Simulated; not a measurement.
# LaCu2: stress in a strained cell

Aim: deform LaCu2 (zz strain of +2 %) and compute stress, forces and field gradients with LAPW, PAW and all-electron datasets made for the crystal.

Program: an electronic-structure code. Level of theory: DFT LDA, scalar-relativistic. These are calculated values, not measurements.

### 1 The structure to begin with

It takes space group P6/mmm (No. 191, hexagonal). Conventional cell: a = 4.346 Å, b = 4.346 Å, c = 3.807 Å, α = 90.00°, β = 90.00°, γ = 120.00°. La (site symmetry 6/mmm) has 12 Cu at 3.15 Å in its first shell of neighbours. Cu (site symmetry -6m2) is surrounded by 3 Cu at 2.51 Å and 6 La at 3.15 Å.

Structure file:

```
CELL_PARAMETERS angstrom
4.34600 0.00000 0.00000
-2.17300 3.76375 0.00000
0.00000 0.00000 3.80700
ATOMIC_POSITIONS crystal
La 0.00000 0.00000 0.00000
Cu 0.33333 0.66667 0.50000
Cu 0.66667 0.33333 0.50000
```

Atoms are numbered in the order of the input: La1, Cu2, Cu3.

### 2 After the deformation

Space group P6/mmm before, P6/mmm after.

### 3 LAPW, all electrons

input.yaml reads:

```yaml
crystal:
  lattice:
    - [4.3460015567, 0.0, 0.0]
    - [-2.1730007784, 3.763747753, 0.0]
    - [0.0, 0.0, 3.88314]
  atoms:
    - { symbol: La, position: [0.0, 0.0, 0.0] }
    - { symbol: Cu, position: [0.3333333333, 0.6666666667, 0.5] }
    - { symbol: Cu, position: [0.6666666667, 0.3333333333, 0.5] }
kpoints:
  mp_grid: { grid: [11, 11, 11] }
  band_path:
    path:
      - [0.0, 0.0, 0.0]
      - [0.5, 0.0, 0.0]
      - [0.3333333333, 0.3333333333, 0.0]
      - [0.0, 0.0, 0.0]
      - [0.0, 0.0, 0.5]
      - [0.5, 0.0, 0.5]
      - [0.3333333333, 0.3333333333, 0.5]
      - [0.0, 0.0, 0.5]
      - [0.5, 0.0, 0.5]
    npoints: 5
scf:
  occupations: { method: fermi_dirac, width: 0.05 }
hamiltonian:
  xc: lda
  pseudopotentials: { kind: all_electron, lapw: { basis_error: 0.001 } }
output:
  forces: true
  stress: true
  eigenvalues: true
```

Run with:

```sh
$ dft run input.yaml --threads 1 --pin off --max-ram 4096MiB --backend cpu --events-out ev --progress --plain --runs-dir out
```

Standard output (excerpt; [...] marks lines left out):

```text
LAPW: plane waves up to 8.989 Å⁻¹, error target 1.0e-3 eV per atom; small_component_spin mean_spin; Cu in spheres of 1.255 Å, 19 of its electrons in bands, Dirac shells []; La in spheres of 1.255 Å, 29 of its electrons in bands, Dirac shells []
[...]
Pseudopotentials: kind: all_electron
Pseudopotential: La, LAPW, valence charge 29, Koelling and Harmon's equation, gaussian nucleus
Pseudopotential: Cu, LAPW, valence charge 19, Koelling and Harmon's equation, gaussian nucleus
Functional definition: SPW92
[...]
Crystal: 3 atoms, lattice volume = 63.518 Å³
Basis set: ecut = 307.85202297731524 eV, 803 PW (Γ), exchange–correlation at level 2
Bands: 41, of which v1, the nominal top of the filled ones, is band 34 counted from 1 (33 counted from 0)
Symmetry: 24 space group operations
Space group: P6/mmm (ITA 191), of the structure as read, at distance tolerance 4.0e-5 Å
k-points: 96 of 1331
[...]
SCF iter   1: F=—  HF=-320868.215846 eV  |F-HF|=—  |Δ(HF+E_count)|=         —  Δρ=8.20e-2  dr2=8.63e0  ethr=1.29e-2  ⟨swp⟩=2.0  Hψ=25649  notcnv=0
[...]
SCF iter  12: F=-320864.622060 eV  HF=-320864.622060 eV  |F-HF|=5.84e-8  |Δ(HF+E_count)|=   2.39e-7  Δρ=5.14e-6  dr2=3.54e-8  ethr=1.09e-9  ⟨swp⟩=2.3  Hψ=11737  notcnv=0
[...]
NSCF: frozen V_eff on 41 k-points
SCF converged after 12 iterations
Free energy (F): -320864.622060 eV
[...]
E sigma→0 (E₀):  -320864.615660 eV
Entropy (-TS):   -0.012800 eV (-4.267 meV/atom)
Fermi energy:    13.956563 eV
[...]
--- Forces (eV/Å), atoms counted from 1 ---
  atom   1  La    -0.00000000     0.00000000     0.00000000
  atom   2  Cu    -0.00000000     0.00000000     0.00000000
  atom   3  Cu     0.00000000    -0.00000000    -0.00000000
[...]
--- Stress (GPa, compression-positive) ---
       -7.555801       0.000000      -0.000000
        0.000000      -7.555801       0.000000
       -0.000000       0.000000      -6.039360
  P = ⅓ Tr σ = -7.0503 GPa (-70.503 kbar)
--- Band table (eV; the first three rows and the last of 96) ---
[...]
```

It took 1.8 min on 1 thread of Arm Neoverse V1, shared host; peak memory 0.71 GiB.

In short: pressure -7.05 GPa; no gap.

### 4 PAW on the default files

input.yaml reads:

```yaml
crystal:
  lattice:
    - [4.3460015567, 0.0, 0.0]
    - [-2.1730007784, 3.763747753, 0.0]
    - [0.0, 0.0, 3.88314]
  atoms:
    - { symbol: La, position: [0.0, 0.0, 0.0] }
    - { symbol: Cu, position: [0.3333333333, 0.6666666667, 0.5] }
    - { symbol: Cu, position: [0.6666666667, 0.3333333333, 0.5] }
kpoints:
  mp_grid: { grid: [11, 11, 11] }
scf:
  occupations: { method: fermi_dirac, width: 0.05 }
hamiltonian:
  xc: lda
  pseudopotentials: { kind: paw }
output:
  forces: true
  stress: true
  eigenvalues: true
  efg: { contact_densities: true }
```

Run with:

```sh
$ dft run input.yaml --threads 1 --pin off --max-ram 4096MiB --backend cpu --events-out ev --progress --plain --runs-dir out
```

Standard output (excerpt; [...] marks lines left out):

```text
La: output.efg is read without spin–orbit coupling, which moves field gradients at and beside such atoms by some per cent and up to a factor of two; PAW files take it under magnetization.noncollinear and magnetization.spin_orbit
[...]
Pseudopotentials: kind: paw
Pseudopotential: La, paw, valence charge 11, recommended cutoff 420 eV (normal)
Pseudopotential: Cu, paw, valence charge 19, recommended cutoff 420 eV (normal)
[... 1 set-up line as earlier in the session ...]
[...]
Crystal: 3 atoms, lattice volume = 63.518 Å³
Basis set: ecut = 420 eV, 1243 PW (Γ)
Bands: 30, of which v1, the nominal top of the filled ones, is band 25 counted from 1 (24 counted from 0)
[... 2 set-up lines as earlier in the session ...]
k-points: 96 of 1331
[...]
  atom   1  La     0.00000000    -0.00000000     0.00000000
  atom   2  Cu     0.00000000    -0.00000000    -0.00000000
  atom   3  Cu    -0.00000000     0.00000000     0.00000000
[...]
--- Stress (GPa, compression-positive) ---
       -7.563959       0.000000      -0.000000
        0.000000      -7.563959       0.000000
       -0.000000       0.000000      -6.054391
  P = ⅓ Tr σ = -7.0608 GPa (-70.608 kbar)
--- PAW observables at the nuclei: V_zz in 10²¹ V/m², potentials from the cell's mean, atoms counted from 1 ---
  atom   1  La V_zz =    +0.164216   η = 0.0000   by run symmetry: allowed
            electrostatic potential = -9876.639906 V   contact ρ = 2238466.621261 e/Å³
  atom   2  Cu V_zz =    +5.106140   η = 0.0000   by run symmetry: allowed
            electrostatic potential = -3758.854320 V   contact ρ = 146795.523240 e/Å³
  atom   3  Cu V_zz =    +5.106140   η = 0.0000   by run symmetry: allowed
            electrostatic potential = -3758.854320 V   contact ρ = 146795.523240 e/Å³
--- Band table (eV; the first three rows and the last of 96) ---
[...]
```

Wall time 14 s (1 thread of Arm Neoverse V1, shared host); peak memory 0.5 GiB.

Result: pressure -7.06 GPa; no gap; Vzz La1 0.16 (η = 0.00), Cu2 5.11 (η = 0.00) (10²¹ V/m²).

### 5 Datasets made for this crystal

Changes to input.yaml since step 4:

```diff
@@ -15,3 +15,3 @@
   xc: lda
-  pseudopotentials: { kind: paw }
+  pseudopotentials: { kind: all_electron, datasets: crystal }
 output:
```

Run with:

```sh
$ dft run input.yaml --threads 1 --pin off --max-ram 4096MiB --backend cpu --events-out ev --progress --plain --runs-dir out
```

Standard output (excerpt; [...] marks lines left out):

```text
[...]
band count auto-derived: 30 (N_el = 33.0; filled up to band 17; 21 by the electrons, moments and atoms)
La: output.efg is read without spin–orbit coupling, which moves field gradients at and beside such atoms by some per cent and up to a factor of two; PAW files take it under magnetization.noncollinear and magnetization.spin_orbit
[...]
[... 1 set-up line as earlier in the session ...]
Pseudopotential: La, paw, valence charge 11, recommended cutoff 300 eV (normal), Koelling and Harmon's equation, gaussian nucleus
Pseudopotential: Cu, paw, valence charge 11, recommended cutoff 300 eV (normal), Koelling and Harmon's equation, gaussian nucleus
[... 1 set-up line as earlier in the session ...]
[...]
Crystal: 3 atoms, lattice volume = 63.518 Å³
Basis set: ecut = 300 eV, 767 PW (Γ)
Bands: 30, of which v1, the nominal top of the filled ones, is band 17 counted from 1 (16 counted from 0)
[...]
  atom   2  Cu    -0.00000000     0.00000000     0.00000000
  atom   3  Cu     0.00000000     0.00000000    -0.00000000
[...]
--- Stress (GPa, compression-positive) ---
       -7.553096       0.000000      -0.000000
        0.000000      -7.553096       0.000000
       -0.000000       0.000000      -6.042684
  P = ⅓ Tr σ = -7.0496 GPa (-70.496 kbar)
--- PAW observables at the nuclei: V_zz in 10²¹ V/m², potentials from the cell's mean, atoms counted from 1 ---
  atom   1  La V_zz =    +0.143640   η = 0.0000   by run symmetry: allowed
            electrostatic potential = -9871.824236 V   contact ρ = 2237979.544376 e/Å³
  atom   2  Cu V_zz =    +5.158506   η = 0.0000   by run symmetry: allowed
            electrostatic potential = -3755.828576 V   contact ρ = 146864.781822 e/Å³
  atom   3  Cu V_zz =    +5.158506   η = 0.0000   by run symmetry: allowed
            electrostatic potential = -3755.828576 V   contact ρ = 146864.781822 e/Å³
--- Band table (eV; the first three rows and the last of 96) ---
[... band rows left out ...]
[...]
```

Wall time 44 s (1 thread of Arm Neoverse V1, shared host); peak memory 0.84 GiB.

This run gives: pressure -7.05 GPa; no gap; Vzz La1 0.14 (η = 0.00), Cu2 5.16 (η = 0.00) (10²¹ V/m²).

### 6 Side by side

Stress (GPa, compression positive):

```
          method     xx     yy     zz    yz    xz    xy
            LAPW  -7.56  -7.56  -6.04  0.00  0.00  0.00
             PAW  -7.56  -7.56  -6.05  0.00  0.00  0.00
crystal datasets  -7.55  -7.55  -6.04  0.00  0.00  0.00
```

| method | pressure (GPa) | Vzz La1 (10²¹ V/m²) | Vzz Cu2 (10²¹ V/m²) | SCF cycles, by the record's count |
| --- | --- | --- | --- | --- |
| LAPW | -7.05 | – | – | 12 |
| PAW | -7.06 | 0.16 | 5.11 | 7 |
| crystal datasets | -7.05 | 0.14 | 5.16 | 12 |

### 7 Summary of results

| quantity | value |
| --- | --- |
| pressure | LAPW -7.05, PAW -7.06, crystal datasets -7.05 GPa |
| largest shear or deviatoric stress (LAPW) | 1.01 GPa |

**Reading.** The largest part of the stress beyond the pressure is 1.01 GPa in size, in the zz component; the atoms are carried along and not relaxed. No run of the undeformed cell stands beside it, so pressure and stress hold what the given cell had before the change, as far as its symmetry allows. PAW: stress within 0.02 GPa of LAPW. Crystal datasets: stress within 0.01 GPa of LAPW. Spin-orbit coupling is left out, though the cell holds La; in elements this heavy it can shift bands and gaps by tenths of an eV.
